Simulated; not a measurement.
# interstitial Si in SiO2: molecular dynamics, part 3 of 3

The plan is to see whether the interstitial stays in its void or moves on. The start is relaxed first. Runs: 270 steps of 1 fs under a Nosé-Hoover thermostat at 600 K; 300 steps of 1.5 fs under a Langevin thermostat at 840 K. The host cell (P3_121) has 36 atoms; the extra atom is the last.

DFT PBE, plane waves, PAW, scalar-relativistic, no spin polarisation. The steps go on from the part before.

## (11) Positions and forces

Extended XYZ, with forces in eV/Å:

```xyz
37
Lattice="-2.312 4.005 5.216 4.625 0.000 5.216 4.625 8.011 0.000" Properties=species:S:1:pos:R:3:forces:R:3 pbc="T T T" time_fs=150.0 T=846 dE=0.3729
Si   -0.173    3.966    6.904    0.435    2.740    1.100
Si    3.815   10.060    3.429   -2.498    1.422    2.472
Si    1.338    2.185   -0.103    2.959    1.102    1.126
O     1.227    1.170    1.193   -0.643    0.859   -0.729
O     0.724    4.559    8.305   -0.452    0.295   -1.212
O     2.958    2.683    4.578   -1.335    0.418    1.869
O     5.330   10.102    3.763    0.100    0.453    0.435
O     3.421    2.971    7.404   -0.676   -0.901   -0.464
O     5.552    3.691    5.644   -1.379   -1.580   -0.356
Si    2.248    8.135    6.731   -0.630   -0.983    0.044
Si    1.439    5.859    3.300   -2.162   -2.041    0.735
Si    3.540    6.148   -0.235    1.404    1.875    1.554
O     3.517    5.252    1.165   -0.233    2.120   -0.297
O     3.265    8.225    7.971    0.404    1.973    0.754
O     5.292    6.096    4.753   -1.853    0.264    0.220
O     2.955    5.548    3.763    0.314    0.849   -0.144
O     5.881    7.007    7.426    1.783    2.516   -1.244
O     7.927    7.945    5.883    0.045    0.657    2.097
Si    4.331    4.054    6.709    3.811    0.999    1.101
Si    3.680    2.100    3.293    1.138   -1.186   -0.341
Si    3.667    6.249    5.051    0.495   -0.779   -0.863
O     3.351    5.195    6.221   -0.418    0.587    0.527
O     0.728    4.473    2.755   -0.093    1.475   -0.313
O     0.630    6.307    4.661   -0.964   -0.282   -0.074
O     2.870    5.662    9.063   -1.521   -0.007   -1.485
O     3.544    2.922    1.903    0.096   -1.321    1.653
O     3.155    7.715    5.467    0.763   -0.488   -0.240
Si    6.913    8.365    7.185   -0.525   -3.924   -0.054
Si    6.195    5.584    3.475   -0.574    0.402   -0.782
Si    1.418    2.231    5.235    2.113   -0.019   -1.365
O     6.007    9.591    6.756   -0.944    0.344    0.445
O     3.283    8.591    3.194    0.022   -1.567   -1.069
O     2.843   10.487    4.761    0.655    0.209   -1.223
O     5.306    9.011    9.233   -0.544   -2.111   -2.310
O     5.851    6.936    2.400   -0.678   -3.667    1.623
O     0.910    3.675    5.845    0.965   -0.473   -2.161
Si    6.729    7.926    4.617    0.616   -0.230   -1.030
37
Lattice="-2.312 4.005 5.216 4.625 0.000 5.216 4.625 8.011 0.000" Properties=species:S:1:pos:R:3:forces:R:3 pbc="T T T" time_fs=300.0 T=747 dE=1.4013
Si   -0.102    4.127    6.860    0.912   -0.004    0.371
Si    3.673   10.079    3.420   -1.496   -0.701   -0.353
Si    1.582    2.504   -0.002   -3.422   -1.840    1.162
O     1.219    1.311    1.124    0.833   -0.530    0.464
O     1.001    4.687    8.207   -1.482   -0.149   -0.597
O     3.028    2.692    4.651    0.501    0.203    0.618
O     5.165    9.943    3.814    2.164    0.084    2.361
O     3.547    2.955    7.298   -0.460   -1.105   -0.234
O     5.603    3.855    5.778    0.385   -0.237   -0.679
Si    2.287    8.313    6.945    0.385   -0.775    0.461
Si    1.483    5.801    3.598   -1.355   -2.369   -2.723
Si    3.597    6.380   -0.068    0.030    1.651   -2.337
O     3.879    5.625    1.227    0.360   -1.434    4.091
O     3.233    8.419    8.276    0.279    2.248   -0.056
O     5.272    6.640    4.827    1.861   -0.471   -1.199
O     3.032    5.714    3.928    0.169   -0.298   -0.870
O     5.862    6.694    7.427    1.102    1.833    1.554
O     7.802    7.902    6.135    1.300   -0.684   -2.696
Si    4.559    4.138    6.992    0.788    0.059   -0.327
Si    3.984    2.168    3.462   -2.764    0.925   -2.492
Si    3.746    6.416    5.158   -1.239   -0.730    3.349
O     3.586    5.219    6.375   -0.637    3.324   -1.251
O     0.925    4.291    3.048    0.346    2.905    1.039
O     0.763    6.367    4.912    3.007    0.331   -0.827
O     3.167    5.847    9.076    0.436    0.579    0.636
O     3.517    3.158    2.156    1.234   -1.026    1.319
O     3.090    7.851    5.601    0.907   -1.273    0.572
Si    6.734    8.146    7.301   -2.721    0.079    0.382
Si    6.357    5.858    3.671   -4.420    0.386   -2.572
Si    1.563    2.174    5.255   -2.020    0.260   -0.022
O     5.791    9.475    6.946    1.194   -0.707   -1.954
O     3.115    8.547    3.230    0.553    0.236    0.877
O     2.675   10.810    4.431   -0.174    0.660    1.191
O     5.193    9.098    9.554    2.732   -1.891    0.998
O     6.045    6.863    2.370    0.422    1.749   -0.510
O     0.960    3.703    5.720   -0.282   -0.856    0.205
Si    6.832    8.125    4.522    0.572   -0.431    0.051
37
Lattice="-2.312 4.005 5.216 4.625 0.000 5.216 4.625 8.011 0.000" Properties=species:S:1:pos:R:3:forces:R:3 pbc="T T T" time_fs=450.0 T=642 dE=0.7834
Si   -0.186    4.078    7.039    1.777    1.469   -2.420
Si    3.645   10.267    3.623   -0.990   -1.219    0.363
Si    1.300    2.315    0.111    0.935    1.894    0.508
O     1.069    1.127    1.183    0.285    0.459    1.310
O     0.911    4.600    8.214   -1.495   -0.960   -0.019
O     3.076    2.700    4.772   -2.439   -0.433    1.353
O     5.177   10.075    3.929    1.926    0.430    0.880
O     3.248    3.127    7.476    1.307   -1.076    1.179
O     5.517    3.897    5.876   -0.433   -3.295    0.072
Si    2.200    8.262    6.990    1.289   -1.690    0.320
Si    1.221    5.949    3.613    1.937    2.129   -0.727
Si    3.593    6.327    0.006    0.423   -1.450    1.335
O     3.699    5.538    1.507   -1.736    2.314   -1.491
O     3.114    8.411    8.313    0.253    0.214   -0.032
O     5.162    6.203    4.962    1.335    0.949   -0.599
O     2.768    5.972    4.074    1.304   -0.495    0.603
O     5.843    7.092    7.555   -0.875   -2.184    1.220
O     7.972    8.011    6.141   -1.235    0.276    1.271
Si    4.389    4.194    7.028   -0.326    0.280   -1.099
Si    3.759    2.012    3.473   -0.802    2.548   -0.375
Si    3.665    6.466    5.372   -2.719   -0.579    0.242
O     3.453    5.452    6.696   -0.440    1.881   -2.377
O     0.539    4.617    3.133    1.122   -0.539    0.530
O     0.598    6.419    4.999   -2.157    0.557    0.662
O     2.904    5.804    9.185    2.211   -0.209    1.013
O     3.543    3.063    2.287   -0.339   -0.174   -1.141
O     3.315    8.026    5.771   -0.586   -1.777    0.973
Si    6.798    8.339    7.377    1.658    0.802    0.840
Si    6.070    5.731    3.685    2.565   -1.447    1.427
Si    1.510    2.265    5.376   -0.556    0.163   -1.902
O     5.895    9.613    6.903    0.301   -0.482   -0.473
O     3.119    8.721    3.426   -0.397    0.065   -1.634
O     2.877   10.692    5.003   -0.468    0.596   -1.162
O     5.230    9.082    9.537   -1.021    0.931   -0.996
O     6.031    6.969    2.625   -1.677   -1.666    0.829
O     0.798    3.693    5.823    0.163    0.190    0.008
Si    6.796    7.952    4.794   -0.100    1.533   -0.492
```

Reading of run 2. Against a set 840 K the second half averages 682 K with a spread of 85 K (in equilibrium 37 atoms would scatter by about 113 K, over a far longer run); 27 meV/atom has gone into potential energy, and a thermostat that acts over some 200 fs has not made it up in 450 fs. The farthest move is 0.76 Å against a mean nearest distance of 1.6 Å: a large displacement, and the run is too short to tell whether atoms leave their places. The interstitial Si37 strays up to 0.44 Å from where this run began and ends 0.32 Å from it (the host's drift taken out), so it has kept its site.

## (12) What came out

This closing draws on all 3 parts.

```
                                     quantity                                    value
                      relaxation of the start                  9 moves, 5.166 eV lower
                                run 1: length                        270 steps of 1 fs
      run 1: temperature, first and last step                            600 and 331 K
              run 1: temperature, second half            mean 389 K, from 281 to 474 K
         run 1: potential energy, second half  +43 meV/atom from this run's first step
run 1: largest change of the conserved energy                            0.33 meV/atom
 run 1: mean square displacement, second half                     O 0.067, Si 0.050 Å²
                                run 2: length                      300 steps of 1.5 fs
      run 2: temperature, first and last step                            817 and 642 K
              run 2: temperature, second half            mean 682 K, from 497 to 852 K
         run 2: potential energy, second half  +27 meV/atom from this run's first step
 run 2: mean square displacement, second half                     O 0.066, Si 0.039 Å²
```

In words: Mean temperatures of the second halves: 389 K, 682 K. In the last run: the interstitial Si37 strays up to 0.44 Å from where this run began and ends 0.32 Å from it (the host's drift taken out), so it has kept its site. Averages from a run of 450 fs with 37 atoms are rough.

Wall-clock times with 37 atoms in the input: PBE relaxation, 57 s; PBE dynamics run (2 runs), 15 to 23 min each. They ran on 2 threads of Arm Neoverse V2. Launch command: `dft run input.yaml --threads 2 --pin off --max-ram 5120MiB --backend cpu --events-out ev --progress --plain --runs-dir out`. This isn't a like-for-like benchmark. The machines were shared with other jobs. The program was a development build.
